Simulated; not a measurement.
**EuRuO3 (Pm-3m): relaxations under a series of pressures, by script**

How does EuRuO3 (Pm-3m) give way under pressure? Aim: relaxations under a series of pressures, for EuRuO3 (Pm-3m), run from a script.

Program: the Python package of the program. Level of theory: DFT PBEsol+U+D3(BJ) with three-body term, plane waves, PAW. These are calculated values, not measurements.

## Step 1: The structure

It takes space group Pm-3m (No. 221, cubic). The conventional cell has a = 3.985 Å, b = 3.985 Å, c = 3.985 Å, α = 90.00°, β = 90.00°, γ = 90.00°. Eu (site symmetry m-3m) is surrounded by 12 O at 2.82 Å. Ru (site symmetry m-3m) has 6 O at 1.99 Å in its first shell of neighbours. O (site symmetry 4/mmm) has 2 Ru at 1.99 Å and 4 Eu at 2.82 Å in its first shell of neighbours.

The script holds or builds the structure itself.

## Step 2: The script

File compress.py:

```python
"""Volume and enthalpy of EuRuO3 against pressure."""

import dft as az
import numpy as np
import pandas as pd

def edges_and_angles(cell):
    cell = np.asarray(cell)
    a, b, c = np.linalg.norm(cell, axis=1)
    cosines = cell[1] @ cell[2] / (b * c), cell[0] @ cell[2] / (a * c), cell[0] @ cell[1] / (a * b)
    return (a, b, c, *np.degrees(np.arccos(cosines)))


def main() -> None:
    crystal = (
        az.Lattice.cubic(3.984682)
        .space_group(221)
        .atom("Eu", (0.5, 0.5, 0.5))
        .atom("Ru", (0.0, 0.0, 0.0))
        .atom("O", (0.0, 0.0, 0.5))
        .moments(Eu=4.9)
    )

    model = (
        crystal.calculation()
        .hubbard("Eu", "f", u_eff=4.5)
        .spin("collinear")
        .functional(az.Functional.PBESOL, dispersion="d3bjatm")
        .occupations("fermi_dirac", width=0.05)
        .kpoints(5, 5, 5)
    )

    # H = F + PV, with 1 GPa A^3 = 1/160.21766 eV
    rows = []
    for pressure in [0, 2, 4, 6, 8]:
        out = model.relax(cell=True, pressure=pressure, force_tolerance=0.03, max_steps=100).run(threads=1, backend="cpu")
        cell = out.lattice.cell_ang
        n_atoms = len(out.lattice.sites)
        volume = abs(np.linalg.det(cell)) / n_atoms
        enthalpy = out.report["free_energy_ev"] / n_atoms + pressure * volume / 160.21766
        rows.append((pressure, volume, enthalpy, *edges_and_angles(cell)))
        print(f"{pressure} GPa done: {volume:.4f} A^3/atom")

    table = pd.DataFrame(rows, columns=["P_GPa", "V_A3_atom", "H_eV_atom", "a", "b", "c", "alpha", "beta", "gamma"])
    print(table.round(4).to_string(index=False))
    p, v = np.array([row[0] for row in rows], float), np.array([row[1] for row in rows])
    print("mean bulk modulus between rows (GPa):", np.round(-np.diff(p) / np.diff(np.log(v)), 1))


if __name__ == "__main__":
    main()
```

## Step 3: The input behind the calls

The engine receives this input (first run):

```yaml
crystal:
  lattice:
    bravais: cubic
    a: 3.984682
  space_group: 221
  atoms:
    - { symbol: Eu, position: [0.5, 0.5, 0.5] }
    - { symbol: Ru, position: [0.0, 0.0, 0.0] }
    - { symbol: O, position: [0.0, 0.0, 0.5] }
kpoints:
  mp_grid:
    grid: [5, 5, 5]
hamiltonian:
  xc: pbesol
  dispersion: d3bjatm
  hubbard:
    - { species: Eu, l: f, u_eff: 4.5 }
magnetization:
  spin_polarized: true
  per_species:
    Eu: 4.9
scf:
  occupations:
    method: fermi_dirac
    width: 0.05
relax:
  f_tol: 0.03
  max_steps: 100
  cell:
    p_target: 0.0
```

## Step 4: The run

The run is started by

```console
$ python compress.py
```

Log:

```text
DeckWarning: basis.ecutwfc = 420 eV, auto-derived from the records' recommended cutoffs: set by Eu (normal level)
DeckWarning: where an SCF of this run starts from atoms to list the orders of its open shells, Eu (site 0, from 0) starts with 6.32 μB on its 4f shell, in the place of the 4.90 μB that the deck gives it: an open f shell starts with all that it can hold by Hund's first rule. To start from spheres of the given moment, type scf.initial_density.shell_occupations: []
RunWarning: a single-point calculation of the run's input, under the relaxation's own `scf.mixing.negative_modes` where the relaxation goes by `scf.lower_state_search: light` itself or types `scf.max_iter`, was made at the relaxed geometry, from the atoms, in 22 SCF iterations in all. It converged +0.0 meV from the relaxation's final energy, with moments (6.75, -0.92, -0.16, -0.16, -0.16 Bohr magnetons, atom by atom), which does not count as lower, and the relaxation's result stands. No further magnetic order was relaxed to its end, and one can end lower (see `relax.adjacent_minimum`). It leaves out the search by which a plain single point of the input finds the orbital order of its open f [...]
0 GPa done: 11.7882 A^3/atom
2 GPa done: 11.6772 A^3/atom
4 GPa done: 11.5715 A^3/atom
6 GPa done: 11.4707 A^3/atom
8 GPa done: 11.3744 A^3/atom
 P_GPa  V_A3_atom  H_eV_atom      a      b      c  alpha  beta  gamma
     0    11.7882 -3233.1576 3.8917 3.8917 3.8917   90.0  90.0   90.0
     2    11.6772 -3233.0113 3.8794 3.8794 3.8794   90.0  90.0   90.0
     4    11.5715 -3232.8661 3.8677 3.8677 3.8677   90.0  90.0   90.0
     6    11.4707 -3232.7223 3.8564 3.8564 3.8564   90.0  90.0   90.0
     8    11.3744 -3232.5796 3.8456 3.8456 3.8456   90.0  90.0   90.0
mean bulk modulus between rows (GPa): [211.3 220.  228.6 237.3]
```

(Warnings from the package without file and line, shortened, repeats left out.)

Run time: 3.7 min. Hardware: 1 thread of Arm Neoverse V1, shared host; peak memory 0.56 GiB.

## Step 5: The runs side by side

The 5 runs, in the order started:

| run | pressure asked (GPa) | energy from run 1 (meV/atom) | final volume (Å³/atom) | pressure (GPa) | moment (μB/cell) | SCF cycles in all | CPU time (s) |
| --- | --- | --- | --- | --- | --- | --- | --- |
| 1 | 0 | 0.00 | 11.79 | -0.01 | 5.16 | 97 | 45 |
| 2 | 2 | 0.55 | 11.68 | 1.99 | 5.16 | 95 | 44 |
| 3 | 4 | 2.66 | 11.57 | 3.99 | 5.17 | 97 | 45 |
| 4 | 6 | 5.73 | 11.47 | 5.99 | 5.17 | 93 | 43 |
| 5 | 8 | 10.01 | 11.37 | 8.00 | 5.17 | 97 | 44 |

Energies are free energies F = E - TS of the smeared occupations. 

## Step 6: Path of the relaxation of run 1

The steps of the relaxation:

```csv
step,energy from step 1 (eV/cell),largest force component (eV/Å),pressure (GPa),volume (Å³)
1,0.0000,0.0000,-12.41,63.27
2,-0.1933,0.0000,1.15,58.72
3,-0.1927,0.0000,-0.14,59.08
4,-0.1929,0.0000,0.00,59.04
5,-0.1794,0.0000,-0.37,59.04
6,-0.1800,0.0000,0.00,58.94
7,-0.1794,0.0000,-0.01,58.94
7,-0.1794,0.0000,-0.01,58.94
```

Step 1 is the start. Steps 5, 7, 7 each repeat the geometry before them on a plane-wave basis chosen anew, so the energy can jump there without any move.

«Before» is this run's own start.

|  | before | after | change |
| --- | --- | --- | --- |
| a (Å) | 3.985 | 3.892 | -2.3 % |
| b (Å) | 3.985 | 3.892 | -2.3 % |
| c (Å) | 3.985 | 3.892 | -2.3 % |
| volume (Å³/atom) | 12.65 | 11.79 | -6.8 % |
| shortest distance (Å) | 1.992 | 1.946 | -2.3 % |
| space group (0.01 Å) | Pm-3m | Pm-3m | same |

The run keeps the 48 symmetry operations of the start, so it could not have lowered the symmetry.

## Step 7: The relaxation of run 5, step by step

The steps of the relaxation:

| step | energy from step 1 (eV/cell) | largest force component (eV/Å) | pressure (GPa) | volume (Å³) |
| --- | --- | --- | --- | --- |
| 1 | 0.0000 | 0.0000 | -12.41 | 63.27 |
| 2 | -0.0883 | 0.0000 | 12.81 | 55.91 |
| 3 | -0.1610 | 0.0000 | 7.19 | 57.18 |
| 4 | -0.1531 | 0.0000 | 7.98 | 57.00 |
| 5 | -0.1350 | 0.0000 | 7.47 | 57.00 |
| 6 | -0.1296 | 0.0000 | 8.01 | 56.87 |
| 7 | -0.1293 | 0.0000 | 8.00 | 56.87 |
| 7 | -0.1293 | 0.0000 | 8.00 | 56.87 |

Step 1 is the start. Steps 5, 7, 7 each repeat the geometry before them on a plane-wave basis chosen anew, so the energy can jump there without any move.

«Before» is this run's own start.

|  | before | after | change |
| --- | --- | --- | --- |
| a (Å) | 3.985 | 3.846 | -3.5 % |
| b (Å) | 3.985 | 3.846 | -3.5 % |
| c (Å) | 3.985 | 3.846 | -3.5 % |
| volume (Å³/atom) | 12.65 | 11.37 | -10.1 % |
| shortest distance (Å) | 1.992 | 1.923 | -3.5 % |
| space group (0.01 Å) | Pm-3m | Pm-3m | same |

Forces and stress were held to the start's 48 operations: a distortion of lower symmetry was not tested.

Under a set pressure the enthalpy E + pV is minimised, so E itself may rise.

## Step 8: Outcome

| quantity | value |
| --- | --- |
| bulk modulus between neighbouring pressures | 211.3 to 237.3 GPa |
| runs compared | 5 |
| range of energy | 10.01 meV/atom |

The crystal stiffens as it is compressed. The volume falls from 11.79 Å³ an atom at 0 GPa to 11.37 at 8 GPa, by 3.5 %. Between 0 and 2 GPa, -V dP/dV is about 211 GPa, a mean over that step. In run 1, the volume shrank by 6.8 % over 4 moves, and the space group stayed Pm-3m. In run 5, the volume shrank by 10.1 % over 4 moves under the 8 GPa asked, and the space group stayed Pm-3m. Open f shells: with a Hubbard U, without spin-orbit coupling; the state reached hangs on the start and needn't be the lowest. At a fixed pressure a relaxation lowers the enthalpy F + PV, while F alone can rise. For a metal this k-point mesh is coarse: on a finer one energies can move by several to tens of meV an atom and pressures by half a GPa or more, differences at one mesh by less. This cell is a computed structure, which may not be the phase found in nature. Symmetry holds the cell in this phase, so another phase that may be stable under pressure is not reached.
